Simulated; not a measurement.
# CH₆GaSi radical: inputs that go wrong

Aim: try 4 inputs for CH₆GaSi radical as typed, read how each ends, and find what has to change.

Method: the settings change from run to run; program: unnamed code, Gaussian basis.

## (1) The geometry

The structure was relaxed beforehand with PBE0-D4 in a triple-zeta def2 set.

SMILES `[CH3][Ga][SiH3]`, 9 atoms, charge 0, spin multiplicity 2.

Atoms are counted from 1 here; the program's logs count them from 0.

Bond lengths: C1–Ga2 1.991 Å, C1–H4 1.094 Å, C1–H5 1.090 Å, C1–H6 1.094 Å, Ga2–Si3 2.454 Å, Si3–H7 1.491 Å, Si3–H8 1.494 Å, Si3–H9 1.491 Å. Angles: Ga2–C1–H4 108.9°, Ga2–C1–H5 112.9°, Ga2–C1–H6 108.9°, H4–C1–H5 109.1°, H4–C1–H6 107.7°, H5–C1–H6 109.1°, C1–Ga2–Si3 122.9°, Ga2–Si3–H7 108.6°, Ga2–Si3–H8 116.8°, Ga2–Si3–H9 108.5°, H7–Si3–H8 107.6°, H7–Si3–H9 107.3°, H8–Si3–H9 107.6°.

## (2) Try 1

in.yaml

```yaml
crystal:
  periodic: [false, false, false]
  atoms:
    - {symbol: C, position_ang: [-0.932528, 1.329659, -1.144907]}
    - {symbol: Ga, position_ang: [0.722160, 0.829124, -0.157900]}
    - {symbol: Si, position_ang: [0.944931, -1.267778, 1.096844]}
    - {symbol: H, position_ang: [-1.149976, 0.556059, -1.887896]}
    - {symbol: H, position_ang: [-0.852801, 2.293721, -1.646248]}
    - {symbol: H, position_ang: [-1.769764, 1.359979, -0.440720]}
    - {symbol: H, position_ang: [2.116074, -2.019847, 0.562330]}
    - {symbol: H, position_ang: [-0.230719, -2.189446, 1.080838]}
    - {symbol: H, position_ang: [1.241123, -0.937871, 2.520459]}
basis:
  gaussian: {orbitals: cc-pVTZ-DK}
magnetization: {spin_polarized: true, initial_magnetization: 5}
hamiltonian: {xc: {name: r2SCANh}, dispersion: d3bjatm}
scf: {lower_state_search: light}
output: {forces: true}
```

On the command line:

```console
dft run in.yaml --threads 4 --pin off --events-out ev --progress --plain --max-ram 10444MiB
```

Standard output, cut to the lines that bear on the results:

```text
Functional definition: r2SCANh
  name "r2SCANh"
  cite "Bursch, Neugebauer, Ehlert & Grimme, J. Chem. Phys. 156, 134105 (2022) doi:10.1063/5.0086040"
  cite "Furness, Kaplan, Ning, Perdew & Sun, J. Phys. Chem. Lett. 11, 8208 (2020) doi:10.1021/acs.jpclett.0c02405"
  cite "Furness, Kaplan, Ning, Perdew & Sun, J. Phys. Chem. Lett. 11, 9248 (2020) doi:10.1021/acs.jpclett.0c03077"
  parent r2scan
[...]
1171 factors; their error is unknown
[...]
mean field -61910.97493529 eV, -2275.1863641058 hartree, gradient 2.4e-6 eV, S^2 8.766684; 20 other end points of the search recorded, 0 dependent functions left out
[...]
reference -61910.97495196 eV, -2275.1863647185 hartree; 31, 26 occupied and 160, 165 virtual orbitals, 1171 factors
Total energy: -61911.02412996 eV, -2275.1881719766 hartree
Relativity: scalar
Atom 0 at    -0.932528     1.329659    -1.144907 Å, force    -2.890176     0.004743    -1.166943 eV/Å
Atom 1 at     0.722160     0.829124    -0.157900 Å, force     1.440017     0.106706     0.398229 eV/Å
Atom 2 at     0.944931    -1.267778     1.096844 Å, force    -3.283287     4.133033    -0.024408 eV/Å
Atom 3 at    -1.149976     0.556059    -1.887896 Å, force     0.366370     0.025571     0.200576 eV/Å
Atom 4 at    -0.852801     2.293721    -1.646248 Å, force     0.624296     0.106996     0.200327 eV/Å
Atom 5 at    -1.769764     1.359979    -0.440720 Å, force     0.343600    -0.012937     0.134853 eV/Å
Atom 6 at     2.116074    -2.019847     0.562330 Å, force     2.597006    -3.120681    -1.026250 eV/Å
Atom 7 at    -0.230719    -2.189446     1.080838 Å, force     0.268615    -1.052357    -0.387915 eV/Å
Atom 8 at     1.241123    -0.937871     2.520459 Å, force     0.533560    -0.191075     1.671531 eV/Å
Dipole moment:    -0.089063    -0.369792     0.049632 e Å
```

It took 74 s on 4 threads of Intel Xeon Platinum 8175M at 2.50GHz, shared host; peak memory 0.98 GiB.

What is wrong: The run converged, but a converged run isn't a right one. The spin is set far too high for this molecule. It asks for 5 unpaired electrons; the ground state has 1. Its energy belongs to an excited spin state, not the ground state. Cure: set initial_magnetization back to that of the ground state.

## (3) Try 2

in.yaml

```yaml
crystal:
  periodic: [false, false, false]
  atoms:
    - {symbol: C, position_ang: [-2.051561, 2.925251, -2.518796]}
    - {symbol: Ga, position_ang: [1.588752, 1.824072, -0.347379]}
    - {symbol: Si, position_ang: [2.078847, -2.789113, 2.413056]}
    - {symbol: H, position_ang: [-2.529948, 1.223330, -4.153371]}
    - {symbol: H, position_ang: [-1.876162, 5.046187, -3.621746]}
    - {symbol: H, position_ang: [-3.893481, 2.991954, -0.969583]}
    - {symbol: H, position_ang: [4.655362, -4.443663, 1.237127]}
    - {symbol: H, position_ang: [-0.507581, -4.816780, 2.377844]}
    - {symbol: H, position_ang: [2.730471, -2.063315, 5.545009]}
basis:
  gaussian: {orbitals: def2-SVP, fitting: {mean_field: cc-pVTZ-jkfit}, point_charges: [{charge: -1.00, position_ang: [6.506, 0.616, -0.833]}]}
magnetization: {spin_polarized: true, initial_magnetization: 1}
hamiltonian: {xc: {name: r2SCAN0}}
scf: {lower_state_search: full}
```

Launched as before.

Standard output, cut to the lines that bear on the results:

```text
Functional definition: r2SCAN0
  name "r2SCAN0"
  cite "Bursch, Neugebauer, Ehlert & Grimme, J. Chem. Phys. 156, 134105 (2022) doi:10.1063/5.0086040"
  cite "Furness, Kaplan, Ning, Perdew & Sun, J. Phys. Chem. Lett. 11, 8208 (2020) doi:10.1021/acs.jpclett.0c02405"
  cite "Furness, Kaplan, Ning, Perdew & Sun, J. Phys. Chem. Lett. 11, 9248 (2020) doi:10.1021/acs.jpclett.0c03077"
  parent r2scan
[...]
587 factors; integrals over basis functions are off by at most 2.1e-1 eV
[...]
mean field -61351.90191976 eV, -2254.6408097384 hartree, gradient 5.8e-6 eV, S^2 4.684259; 16 other end points of the search recorded, 0 dependent functions left out
reference -61351.90194263 eV, -2254.6408105788 hartree; 29, 28 occupied and 65, 66 virtual orbitals, 587 factors
Total energy: -61351.90194263 eV, -2254.6408105788 hartree
```

It took 58 s on 4 threads of Intel Xeon Platinum 8175M at 2.50GHz, shared host; peak memory 0.35 GiB.

Diagnosis: The run converged, but a converged run isn't a right one. The geometry is stretched to more than twice its size. The shortest distance is 2.40 Å (C1–H5), against 1.09 Å in the relaxed molecule. Its energy is no property of the relaxed molecule. To mend it, use the relaxed coordinates, and remove the point charge.

## (4) Try 3

in.yaml

```yaml
crystal:
  periodic: [false, false, false]
  atoms:
    - {symbol: C, position_ang: [-0.932528, 1.329659, -1.144907]}
    - {symbol: Ga, position_ang: [0.722160, 0.829124, -0.157900]}
    - {symbol: Si, position_ang: [0.944931, -1.267778, 1.096844]}
    - {symbol: H, position_ang: [-1.149976, 0.556059, -1.887896]}
    - {symbol: H, position_ang: [-0.852801, 2.293721, -1.646248]}
    - {symbol: H, position_ang: [-1.769764, 1.359979, -0.440720]}
    - {symbol: H, position_ang: [2.116074, -2.019847, 0.562330]}
    - {symbol: H, position_ang: [-0.230719, -2.189446, 1.080838]}
    - {symbol: H, position_ang: [1.241123, -0.937871, 2.520459]}
basis:
  gaussian: {orbitals: "6-31G*", final_grid: {core_spheres: 1, valence_spheres: 1, degree: 1}}
magnetization: {spin_polarized: true, initial_magnetization: 1}
hamiltonian: {xc: {name: PBE}}
accuracy: high
```

Launched as before.

Standard output, cut to the lines that bear on the results:

```text
Functional definition: PBE
  name "PBE"
  cite "Perdew, Burke & Ernzerhof, Phys. Rev. Lett. 77, 3865 (1996) doi:10.1103/PhysRevLett.77.3865"
  parent pbe
[...]
1716 factors; integrals over basis functions are off by at most 7.8e-9 eV
[...]
mean field -61495.75149455 eV, -2259.9271841073 hartree, gradient 2.9e-8 eV, S^2 1.908219; 14 other end points of the search recorded, 0 dependent functions left out
reference -61495.75151327 eV, -2259.9271847952 hartree; 29, 28 occupied and 52, 53 virtual orbitals, 1716 factors
Total energy: -61495.75151327 eV, -2259.9271847952 hartree
```

Run time: 14 s. Hardware: 4 threads of Intel Xeon Platinum 8175M at 2.50GHz, shared host.

What is wrong: It ended without an error, which proves nothing about the input. The integration grid is far too coarse. Its energy carries the error of the grid. Cure: drop final_grid and take the default grid.

## (5) Try 4

in.yaml

```yaml
crystal:
  periodic: [false, false, false]
  atoms:
    - {symbol: C, position_ang: [-0.932528, 1.329659, -1.144907]}
    - {symbol: Ga, position_ang: [0.722160, 0.829124, -0.157900]}
    - {symbol: Si, position_ang: [0.944931, -1.267778, 1.096844]}
    - {symbol: H, position_ang: [-1.149976, 0.556059, -1.887896]}
    - {symbol: H, position_ang: [-0.852801, 2.293721, -1.646248]}
    - {symbol: H, position_ang: [-1.769764, 1.359979, -0.440720]}
    - {symbol: H, position_ang: [2.116074, -2.019847, 0.562330]}
    - {symbol: H, position_ang: [-0.230719, -2.189446, 1.080838]}
    - {symbol: H, position_ang: [1.241123, -0.937871, 2.520459]}
basis:
  gaussian: {orbitals: "6-31G*"}
magnetization: {spin_polarized: true, initial_magnetization: 1}
hamiltonian: {xc: {name: r2SCAN}}
correlation: {method: rpa}
md: {timestep: 1 fs, n_steps: 30, ensemble: nvt_langevin, temperature: 1500, initial_velocities: maxwell_boltzmann, friction: 0.01, seed: 307}
```

Launched as before.

Standard output:

```text
Error: forces are implemented only for Hartree–Fock and Kohn–Sham states of molecules, for MP2, coupled cluster and FCI on these and for active spaces without a correction or with SC-NEVPT2: ask for no forces
```

It took 0.05 s on 4 threads of Intel Xeon Platinum 8175M at 2.50GHz, shared host.

**Diagnosis.** The program refused the input. The last message tells what the program can't do with this input.

## (6) How the tries ended

| try | level | ended | cause | time |
| --- | --- | --- | --- | --- |
| 1 | r2SCANh/cc-pVTZ-DK | converged | the spin is set far too high for this molecule | 74 s |
| 2 | r2SCAN0/def2-SVP | converged | the geometry is stretched to more than twice its size | 58 s |
| 3 | PBE/6-31G* | converged | the integration grid is far too coarse | 14 s |
| 4 | RPA/6-31G* | refused | see the message | 0.05 s |

**Reading.** 3 converged, 1 refused. A refusal costs next to no computing time. The dangerous case is the input that converges on a wrong geometry, charge, spin, basis or grid: often only a look at the input shows it.
